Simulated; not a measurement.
# WN (doublet): PBE, BLYP, r2SCAN, B97M-V, PBE0, B3LYP, wB97M-V over vertical spin and charge gaps, def2-QZVPP

Aim: run WN (doublet) with these functionals over vertical spin and charge gaps, and hold them against the top wave-function level at the same points.

Method: def2-QZVPP, all electrons in the functionals; program: unnamed code, Gaussian basis.

Plan: PBE, BLYP, r2SCAN, B97M-V, PBE0, B3LYP, wB97M-V, at charge 0, doublet; charge 0, quartet; charge 1, singlet; charge 1, triplet.

2 further runs of the same task are left out: 2 set aside as unsound or not needed.

## 1. The geometry

The geometry is a PBE0/def2-TZVP stationary point (not a proven minimum). No spin-orbit coupling is included. Elements past krypton take def2 core potentials.

2 atoms, charge 0, spin multiplicity 2.

Atoms are counted from 1 here; the program's logs count them from 0.

Bond lengths: W1–N2 1.646 Å.

No dispersion term is added; B97M-V, wB97M-V hold VV10 nonlocal correlation. B3LYP takes the VWN-RPA correlation.

The geometry shown and the zero of energy belong to the point charge 0, doublet. The yardstick, UCCSD(T), and other wave-function levels (R restricted, U unrestricted, valence and pair active spaces) come from earlier runs.

## 2. PBE, charge 0, doublet

in.yaml reads:

```yaml
crystal:
  periodic: [false, false, false]
  atoms:
    - {symbol: W, position_ang: [0.000000, 0.000000, 0.000000]}
    - {symbol: N, position_ang: [0.000000, 0.000000, 1.646222]}
basis:
  gaussian: {orbitals: "def2-QZVPP.json"}
magnetization: {spin_polarized: true, initial_magnetization: 1}
hamiltonian: {xc: {name: PBE}}
output: {orbitals: {seedname: orbitals}}
```

Launch:

```sh
dft run in.yaml --threads 2 --pin off --events-out ev --progress --plain --max-ram 15360MiB --backend cuda --devices 0, --max-vram 18GiB
```

The log of the run (excerpt; [...] marks lines left out):

```text
Functional definition: PBE
  name "PBE"
  cite "Perdew, Burke & Ernzerhof, Phys. Rev. Lett. 77, 3865 (1996) doi:10.1103/PhysRevLett.77.3865"
  parent pbe
[...]
590 factors; their error is unknown
[...]
mean field -3312.90564542 eV, -121.7470369012 hartree, gradient 1.5e-5 eV, S^2 1.484857; 11 other end points of the search recorded, 0 dependent functions left out
reference -3312.90568035 eV, -121.7470381846 hartree; 11, 10 occupied and 127, 128 virtual orbitals, 590 factors
Total energy: -3312.90568035 eV, -121.7470381846 hartree
```

Run time: 12 s. Hardware: 1 × H100 (card shared with other runs) with 2 threads of AMD EPYC 7R13, shared host; peak host memory 0.81 GiB.

From the report: ⟨S²⟩ of the determinant 1.485 (pure doublet: 0.75). The determinant is far from a pure spin state, so its energy mixes those of several spin states (harmless only where they are near-degenerate, as at dissociation).

## 3. PBE, charge 0, quartet

in.yaml, as its differences from that of step 2:

```diff
@@ -7,3 +7,3 @@
   gaussian: {orbitals: "def2-QZVPP.json"}
-magnetization: {spin_polarized: true, initial_magnetization: 1}
+magnetization: {spin_polarized: true, initial_magnetization: 3}
 hamiltonian: {xc: {name: PBE}}
```

Same command.

The log of the run (excerpt; [...] marks lines left out):

```text
Functional definition: PBE
  name "PBE"
  cite "Perdew, Burke & Ernzerhof, Phys. Rev. Lett. 77, 3865 (1996) doi:10.1103/PhysRevLett.77.3865"
  parent pbe
[...]
590 factors; their error is unknown
[...]
mean field -3313.22745952 eV, -121.7588633512 hartree, gradient 2.6e-5 eV, S^2 3.792908; 0 other end points of the search recorded, 0 dependent functions left out
reference -3313.22749911 eV, -121.7588648062 hartree; 12, 9 occupied and 126, 129 virtual orbitals, 590 factors
Total energy: -3313.22749911 eV, -121.7588648062 hartree
```

Wall time 2.5 s (1 × H100 (card shared with other runs) with 2 threads of AMD EPYC 7R13, shared host); peak host memory 0.78 GiB.

From the report: ⟨S²⟩ of the determinant 3.793 (pure quartet: 3.75).

From charge 0, doublet: -7.4 kcal/mol.

## 4. PBE, charge 1, singlet

in.yaml, as its differences from that of step 3:

```diff
@@ -7,3 +7,4 @@
   gaussian: {orbitals: "def2-QZVPP.json"}
-magnetization: {spin_polarized: true, initial_magnetization: 3}
+total_charge: 1
+magnetization: {spin_polarized: true, initial_magnetization: 0}
 hamiltonian: {xc: {name: PBE}}
```

Launched as before.

The log of the run (excerpt; [...] marks lines left out):

```text
Functional definition: PBE
  name "PBE"
  cite "Perdew, Burke & Ernzerhof, Phys. Rev. Lett. 77, 3865 (1996) doi:10.1103/PhysRevLett.77.3865"
  parent pbe
[...]
590 factors; their error is unknown
[...]
mean field -3304.22140910 eV, -121.4278971028 hartree, gradient 9.4e-6 eV, S^2 0.987544; 10 other end points of the search recorded, 0 dependent functions left out
reference -3304.22144187 eV, -121.4278983071 hartree; 10, 10 occupied and 128, 128 virtual orbitals, 590 factors
Total energy: -3304.22144187 eV, -121.4278983071 hartree
```

Wall time 24 s (1 × H100 (card shared with other runs) with 2 threads of AMD EPYC 7R13, shared host); peak host memory 0.81 GiB.

From the report: ⟨S²⟩ of the determinant 0.988 (pure singlet: 0.00). The determinant is far from a pure spin state, so its energy mixes those of several spin states (harmless only where they are near-degenerate, as at dissociation).

From charge 0, doublet: +200.3 kcal/mol.

## 5. PBE, charge 1, triplet

in.yaml, as its differences from that of step 4:

```diff
@@ -8,3 +8,3 @@
 total_charge: 1
-magnetization: {spin_polarized: true, initial_magnetization: 0}
+magnetization: {spin_polarized: true, initial_magnetization: 2}
 hamiltonian: {xc: {name: PBE}}
```

The command is unchanged.

The log of the run (excerpt; [...] marks lines left out):

```text
Functional definition: PBE
  name "PBE"
  cite "Perdew, Burke & Ernzerhof, Phys. Rev. Lett. 77, 3865 (1996) doi:10.1103/PhysRevLett.77.3865"
  parent pbe
[...]
590 factors; their error is unknown
[...]
mean field -3304.48180401 eV, -121.4374664391 hartree, gradient 9.2e-6 eV, S^2 2.032634; 7 other end points of the search recorded, 0 dependent functions left out
reference -3304.48184083 eV, -121.4374677922 hartree; 11, 9 occupied and 127, 129 virtual orbitals, 590 factors
Total energy: -3304.48184083 eV, -121.4374677922 hartree
```

Run time: 4.8 s. Hardware: 1 × H100 (card shared with other runs) with 2 threads of AMD EPYC 7R13, shared host; peak host memory 0.79 GiB.

From the report: ⟨S²⟩ of the determinant 2.033 (pure triplet: 2.00).

From charge 0, doublet: +194.3 kcal/mol.

## 6. BLYP, charge 0, doublet

in.yaml reads:

```yaml
crystal:
  periodic: [false, false, false]
  atoms:
    - {symbol: W, position_ang: [0.000000, 0.000000, 0.000000]}
    - {symbol: N, position_ang: [0.000000, 0.000000, 1.646222]}
basis:
  gaussian: {orbitals: "def2-QZVPP.json"}
magnetization: {spin_polarized: true, initial_magnetization: 1}
hamiltonian: {xc: {name: BLYP}}
```

Launched as before.

The log of the run (excerpt; [...] marks lines left out):

```text
Functional definition: BLYP
  name "BLYP"
  cite "Becke, Phys. Rev. A 38, 3098 (1988) doi:10.1103/PhysRevA.38.3098"
  cite "Lee, Yang & Parr, Phys. Rev. B 37, 785 (1988) doi:10.1103/PhysRevB.37.785"
[...]
590 factors; their error is unknown
[...]
mean field -3313.13444828 eV, -121.7554452512 hartree, gradient 2.6e-5 eV, S^2 1.378361; 11 other end points of the search recorded, 0 dependent functions left out
reference -3313.13468715 eV, -121.7554540294 hartree; 11, 10 occupied and 127, 128 virtual orbitals, 590 factors
Total energy: -3313.13468715 eV, -121.7554540294 hartree
```

Wall time 22 s (1 × H100 (card shared with other runs) with 2 threads of AMD EPYC 7R13, shared host); peak host memory 0.8 GiB.

From the report: ⟨S²⟩ of the determinant 1.378 (pure doublet: 0.75). The determinant is far from a pure spin state, so its energy mixes those of several spin states (harmless only where they are near-degenerate, as at dissociation).

## 7. BLYP, charge 0, quartet

in.yaml, as its differences from that of step 6:

```diff
@@ -7,3 +7,3 @@
   gaussian: {orbitals: "def2-QZVPP.json"}
-magnetization: {spin_polarized: true, initial_magnetization: 1}
+magnetization: {spin_polarized: true, initial_magnetization: 3}
 hamiltonian: {xc: {name: BLYP}}
```

Launched as before.

The log of the run (excerpt; [...] marks lines left out):

```text
Functional definition: BLYP
  name "BLYP"
  cite "Becke, Phys. Rev. A 38, 3098 (1988) doi:10.1103/PhysRevA.38.3098"
  cite "Lee, Yang & Parr, Phys. Rev. B 37, 785 (1988) doi:10.1103/PhysRevB.37.785"
[...]
590 factors; their error is unknown
[...]
mean field -3313.23849445 eV, -121.7592688773 hartree, gradient 1.1e-5 eV, S^2 3.776581; 0 other end points of the search recorded, 0 dependent functions left out
reference -3313.23874043 eV, -121.7592779168 hartree; 12, 9 occupied and 126, 129 virtual orbitals, 590 factors
Total energy: -3313.23874043 eV, -121.7592779168 hartree
```

Run time: 2.6 s. Hardware: 1 × H100 (card shared with other runs) with 2 threads of AMD EPYC 7R13, shared host; peak host memory 0.78 GiB.

From the report: ⟨S²⟩ of the determinant 3.777 (pure quartet: 3.75).

From charge 0, doublet: -2.4 kcal/mol.

## 8. BLYP, charge 1, singlet

in.yaml, as its differences from that of step 7:

```diff
@@ -7,3 +7,4 @@
   gaussian: {orbitals: "def2-QZVPP.json"}
-magnetization: {spin_polarized: true, initial_magnetization: 3}
+total_charge: 1
+magnetization: {spin_polarized: true, initial_magnetization: 0}
 hamiltonian: {xc: {name: BLYP}}
```

The command is unchanged.

The log of the run (excerpt; [...] marks lines left out):

```text
Functional definition: BLYP
  name "BLYP"
  cite "Becke, Phys. Rev. A 38, 3098 (1988) doi:10.1103/PhysRevA.38.3098"
  cite "Lee, Yang & Parr, Phys. Rev. B 37, 785 (1988) doi:10.1103/PhysRevB.37.785"
[...]
590 factors; their error is unknown
[...]
mean field -3304.54265118 eV, -121.4397025313 hartree, gradient 6.8e-6 eV, S^2 0.989519; 12 other end points of the search recorded, 0 dependent functions left out
reference -3304.54289673 eV, -121.4397115551 hartree; 10, 10 occupied and 128, 128 virtual orbitals, 590 factors
Total energy: -3304.54289673 eV, -121.4397115551 hartree
```

Run time: 11 s. Hardware: 1 × H100 (card shared with other runs) with 2 threads of AMD EPYC 7R13, shared host; peak host memory 0.81 GiB.

From the report: ⟨S²⟩ of the determinant 0.990 (pure singlet: 0.00). The determinant is far from a pure spin state, so its energy mixes those of several spin states (harmless only where they are near-degenerate, as at dissociation).

From charge 0, doublet: +198.1 kcal/mol.

## 9. BLYP, charge 1, triplet

in.yaml, as its differences from that of step 8:

```diff
@@ -8,3 +8,3 @@
 total_charge: 1
-magnetization: {spin_polarized: true, initial_magnetization: 0}
+magnetization: {spin_polarized: true, initial_magnetization: 2}
 hamiltonian: {xc: {name: BLYP}}
```

The command is unchanged.

The log of the run (excerpt; [...] marks lines left out):

```text
Functional definition: BLYP
  name "BLYP"
  cite "Becke, Phys. Rev. A 38, 3098 (1988) doi:10.1103/PhysRevA.38.3098"
  cite "Lee, Yang & Parr, Phys. Rev. B 37, 785 (1988) doi:10.1103/PhysRevB.37.785"
[...]
590 factors; their error is unknown
[...]
mean field -3304.70973921 eV, -121.4458429032 hartree, gradient 1.0e-6 eV, S^2 2.014437; 4 other end points of the search recorded, 0 dependent functions left out
reference -3304.70998653 eV, -121.4458519920 hartree; 11, 9 occupied and 127, 129 virtual orbitals, 590 factors
Total energy: -3304.70998653 eV, -121.4458519920 hartree
```

It took 8.5 s on 1 × H100 (card shared with other runs) with 2 threads of AMD EPYC 7R13, shared host; peak host memory 0.79 GiB.

From the report: ⟨S²⟩ of the determinant 2.014 (pure triplet: 2.00).

From charge 0, doublet: +194.3 kcal/mol.

## 10. r2SCAN, charge 0, doublet

in.yaml reads:

```yaml
crystal:
  periodic: [false, false, false]
  atoms:
    - {symbol: W, position_ang: [0.000000, 0.000000, 0.000000]}
    - {symbol: N, position_ang: [0.000000, 0.000000, 1.646222]}
basis:
  gaussian: {orbitals: "def2-QZVPP.json"}
magnetization: {spin_polarized: true, initial_magnetization: 1}
hamiltonian: {xc: {name: r2SCAN}}
```

Same command.

The log of the run (excerpt; [...] marks lines left out):

```text
Functional definition: r2SCAN
  name "r2SCAN"
  cite "Furness, Kaplan, Ning, Perdew & Sun, J. Phys. Chem. Lett. 11, 8208 (2020) doi:10.1021/acs.jpclett.0c02405"
  cite "Furness, Kaplan, Ning, Perdew & Sun, J. Phys. Chem. Lett. 11, 9248 (2020) doi:10.1021/acs.jpclett.0c03077"
  parent r2scan
[...]
590 factors; their error is unknown
[...]
mean field -3313.50421858 eV, -121.7690340591 hartree, gradient 6.7e-5 eV, S^2 1.601390; 8 other end points of the search recorded, 0 dependent functions left out
reference -3313.50423687 eV, -121.7690347311 hartree; 11, 10 occupied and 127, 128 virtual orbitals, 590 factors
Total energy: -3313.50423687 eV, -121.7690347311 hartree
```

Run time: 21 s. Hardware: 1 × H100 (card shared with other runs) with 2 threads of AMD EPYC 7R13, shared host; peak host memory 0.85 GiB.

From the report: ⟨S²⟩ of the determinant 1.601 (pure doublet: 0.75). The determinant is far from a pure spin state, so its energy mixes those of several spin states (harmless only where they are near-degenerate, as at dissociation).

## 11. r2SCAN, charge 0, quartet

in.yaml, as its differences from that of step 10:

```diff
@@ -7,3 +7,3 @@
   gaussian: {orbitals: "def2-QZVPP.json"}
-magnetization: {spin_polarized: true, initial_magnetization: 1}
+magnetization: {spin_polarized: true, initial_magnetization: 3}
 hamiltonian: {xc: {name: r2SCAN}}
```

The command is unchanged.

The log of the run (excerpt; [...] marks lines left out):

```text
Functional definition: r2SCAN
  name "r2SCAN"
  cite "Furness, Kaplan, Ning, Perdew & Sun, J. Phys. Chem. Lett. 11, 8208 (2020) doi:10.1021/acs.jpclett.0c02405"
  cite "Furness, Kaplan, Ning, Perdew & Sun, J. Phys. Chem. Lett. 11, 9248 (2020) doi:10.1021/acs.jpclett.0c03077"
  parent r2scan
[...]
590 factors; their error is unknown
[...]
mean field -3313.88436108 eV, -121.7830040382 hartree, gradient 5.1e-5 eV, S^2 3.833199; 0 other end points of the search recorded, 0 dependent functions left out
reference -3313.88437782 eV, -121.7830046535 hartree; 12, 9 occupied and 126, 129 virtual orbitals, 590 factors
Total energy: -3313.88437782 eV, -121.7830046535 hartree
```

Wall time 2 s (1 × H100 (card shared with other runs) with 2 threads of AMD EPYC 7R13, shared host); peak host memory 0.82 GiB.

From the report: ⟨S²⟩ of the determinant 3.833 (pure quartet: 3.75).

From charge 0, doublet: -8.8 kcal/mol.

## 12. r2SCAN, charge 1, singlet

in.yaml, as its differences from that of step 11:

```diff
@@ -7,3 +7,4 @@
   gaussian: {orbitals: "def2-QZVPP.json"}
-magnetization: {spin_polarized: true, initial_magnetization: 3}
+total_charge: 1
+magnetization: {spin_polarized: true, initial_magnetization: 0}
 hamiltonian: {xc: {name: r2SCAN}}
```

Launched as before.

The log of the run (excerpt; [...] marks lines left out):

```text
Functional definition: r2SCAN
  name "r2SCAN"
  cite "Furness, Kaplan, Ning, Perdew & Sun, J. Phys. Chem. Lett. 11, 8208 (2020) doi:10.1021/acs.jpclett.0c02405"
  cite "Furness, Kaplan, Ning, Perdew & Sun, J. Phys. Chem. Lett. 11, 9248 (2020) doi:10.1021/acs.jpclett.0c03077"
  parent r2scan
[...]
590 factors; their error is unknown
[...]
mean field -3304.81142877 eV, -121.4495799258 hartree, gradient 2.1e-6 eV, S^2 0.978568; 6 other end points of the search recorded, 0 dependent functions left out
reference -3304.81144004 eV, -121.4495803397 hartree; 10, 10 occupied and 128, 128 virtual orbitals, 590 factors
Total energy: -3304.81144004 eV, -121.4495803397 hartree
```

Wall time 5 s (1 × H100 (card shared with other runs) with 2 threads of AMD EPYC 7R13, shared host); peak host memory 0.83 GiB.

From the report: ⟨S²⟩ of the determinant 0.979 (pure singlet: 0.00). The determinant is far from a pure spin state, so its energy mixes those of several spin states (harmless only where they are near-degenerate, as at dissociation).

From charge 0, doublet: +200.5 kcal/mol.

## 13. r2SCAN, charge 1, triplet

in.yaml, as its differences from that of step 12:

```diff
@@ -8,3 +8,3 @@
 total_charge: 1
-magnetization: {spin_polarized: true, initial_magnetization: 0}
+magnetization: {spin_polarized: true, initial_magnetization: 2}
 hamiltonian: {xc: {name: r2SCAN}}
```

Same command.

The log of the run (excerpt; [...] marks lines left out):

```text
Functional definition: r2SCAN
  name "r2SCAN"
  cite "Furness, Kaplan, Ning, Perdew & Sun, J. Phys. Chem. Lett. 11, 8208 (2020) doi:10.1021/acs.jpclett.0c02405"
  cite "Furness, Kaplan, Ning, Perdew & Sun, J. Phys. Chem. Lett. 11, 9248 (2020) doi:10.1021/acs.jpclett.0c03077"
  parent r2scan
[...]
590 factors; their error is unknown
[...]
mean field -3305.12447212 eV, -121.4610840566 hartree, gradient 1.1e-5 eV, S^2 2.064325; 7 other end points of the search recorded, 0 dependent functions left out
reference -3305.12448401 eV, -121.4610844935 hartree; 11, 9 occupied and 127, 129 virtual orbitals, 590 factors
Total energy: -3305.12448401 eV, -121.4610844935 hartree
```

It took 5.5 s on 1 × H100 (card shared with other runs) with 2 threads of AMD EPYC 7R13, shared host; peak host memory 0.82 GiB.

From the report: ⟨S²⟩ of the determinant 2.064 (pure triplet: 2.00).

From charge 0, doublet: +193.2 kcal/mol.

## 14. B97M-V, charge 0, doublet

in.yaml reads:

```yaml
crystal:
  periodic: [false, false, false]
  atoms:
    - {symbol: W, position_ang: [0.000000, 0.000000, 0.000000]}
    - {symbol: N, position_ang: [0.000000, 0.000000, 1.646222]}
basis:
  gaussian: {orbitals: "def2-QZVPP.json"}
magnetization: {spin_polarized: true, initial_magnetization: 1}
hamiltonian: {xc: {name: B97M-V}}
```

Launched as before.

The log of the run (excerpt; [...] marks lines left out):

```text
Functional definition: B97M-V
  name "B97M-V"
  cite "Mardirossian & Head-Gordon, J. Chem. Phys. 142, 074111 (2015) doi:10.1063/1.4907719"
  cite "Becke, J. Chem. Phys. 107, 8554 (1997) doi:10.1063/1.475007"
  cite "Vydrov & Van Voorhis, J. Chem. Phys. 133, 244103 (2010) doi:10.1063/1.3521275"
  # Of w^i u^j: cxij and so on, Table III.
[...]
  gx(w, u) = cx00 + cx01*u + cx02*u^2 + (cx10 + cx11*u)*w
[...]
  gos(w, u) = cos00 + cos01*u + cos03*u^3 + cos10*w + cos32*w^3*u^2
[...]
      + integral(e_c_pw_mod_opposite_spin*gos(b97_w_opposite, b97_u_opposite)) + vv10(b, c)
590 factors; their error is unknown
[...]
mean field -3312.65287491 eV, -121.7377477560 hartree, gradient 1.9e-5 eV, S^2 1.412022; 12 other end points of the search recorded, 0 dependent functions left out
reference -3312.65292662 eV, -121.7377496565 hartree; 11, 10 occupied and 127, 128 virtual orbitals, 590 factors
Total energy: -3312.65292662 eV, -121.7377496565 hartree
```

It took 36 s on 1 × H100 (card shared with other runs) with 2 threads of AMD EPYC 7R13, shared host; peak host memory 0.91 GiB.

From the report: ⟨S²⟩ of the determinant 1.412 (pure doublet: 0.75). The determinant is far from a pure spin state, so its energy mixes those of several spin states (harmless only where they are near-degenerate, as at dissociation).

## 15. B97M-V, charge 0, quartet

in.yaml, as its differences from that of step 14:

```diff
@@ -7,3 +7,3 @@
   gaussian: {orbitals: "def2-QZVPP.json"}
-magnetization: {spin_polarized: true, initial_magnetization: 1}
+magnetization: {spin_polarized: true, initial_magnetization: 3}
 hamiltonian: {xc: {name: B97M-V}}
```

Same command.

The log of the run (excerpt; [...] marks lines left out):

```text
Functional definition: B97M-V
  name "B97M-V"
  cite "Mardirossian & Head-Gordon, J. Chem. Phys. 142, 074111 (2015) doi:10.1063/1.4907719"
  cite "Becke, J. Chem. Phys. 107, 8554 (1997) doi:10.1063/1.475007"
  cite "Vydrov & Van Voorhis, J. Chem. Phys. 133, 244103 (2010) doi:10.1063/1.3521275"
  # Of w^i u^j: cxij and so on, Table III.
[...]
  gx(w, u) = cx00 + cx01*u + cx02*u^2 + (cx10 + cx11*u)*w
[...]
  gos(w, u) = cos00 + cos01*u + cos03*u^3 + cos10*w + cos32*w^3*u^2
[...]
      + integral(e_c_pw_mod_opposite_spin*gos(b97_w_opposite, b97_u_opposite)) + vv10(b, c)
590 factors; their error is unknown
[...]
mean field -3313.08357076 eV, -121.7535755366 hartree, gradient 1.9e-5 eV, S^2 3.831210; 0 other end points of the search recorded, 0 dependent functions left out
reference -3313.08362846 eV, -121.7535776572 hartree; 12, 9 occupied and 126, 129 virtual orbitals, 590 factors
Total energy: -3313.08362846 eV, -121.7535776572 hartree
```

Wall time 2.2 s (1 × H100 (card shared with other runs) with 2 threads of AMD EPYC 7R13, shared host); peak host memory 0.88 GiB.

From the report: ⟨S²⟩ of the determinant 3.831 (pure quartet: 3.75).

From charge 0, doublet: -9.9 kcal/mol.

## 16. B97M-V, charge 1, singlet

in.yaml, as its differences from that of step 15:

```diff
@@ -7,3 +7,4 @@
   gaussian: {orbitals: "def2-QZVPP.json"}
-magnetization: {spin_polarized: true, initial_magnetization: 3}
+total_charge: 1
+magnetization: {spin_polarized: true, initial_magnetization: 0}
 hamiltonian: {xc: {name: B97M-V}}
```

Launched as before.

The log of the run (excerpt; [...] marks lines left out):

```text
Functional definition: B97M-V
  name "B97M-V"
  cite "Mardirossian & Head-Gordon, J. Chem. Phys. 142, 074111 (2015) doi:10.1063/1.4907719"
  cite "Becke, J. Chem. Phys. 107, 8554 (1997) doi:10.1063/1.475007"
  cite "Vydrov & Van Voorhis, J. Chem. Phys. 133, 244103 (2010) doi:10.1063/1.3521275"
  # Of w^i u^j: cxij and so on, Table III.
[...]
  gx(w, u) = cx00 + cx01*u + cx02*u^2 + (cx10 + cx11*u)*w
[...]
  gos(w, u) = cos00 + cos01*u + cos03*u^3 + cos10*w + cos32*w^3*u^2
[...]
      + integral(e_c_pw_mod_opposite_spin*gos(b97_w_opposite, b97_u_opposite)) + vv10(b, c)
590 factors; their error is unknown
[...]
mean field -3304.13474164 eV, -121.4247121325 hartree, gradient 8.2e-6 eV, S^2 0.901587; 7 other end points of the search recorded, 0 dependent functions left out
reference -3304.13479017 eV, -121.4247139156 hartree; 10, 10 occupied and 128, 128 virtual orbitals, 590 factors
Total energy: -3304.13479017 eV, -121.4247139156 hartree
```

Run time: 8 s. Hardware: 1 × H100 (card shared with other runs) with 2 threads of AMD EPYC 7R13, shared host; peak host memory 0.9 GiB.

From the report: ⟨S²⟩ of the determinant 0.902 (pure singlet: 0.00). The determinant is far from a pure spin state, so its energy mixes those of several spin states (harmless only where they are near-degenerate, as at dissociation).

From charge 0, doublet: +196.4 kcal/mol.

[end of part 1 of 2]
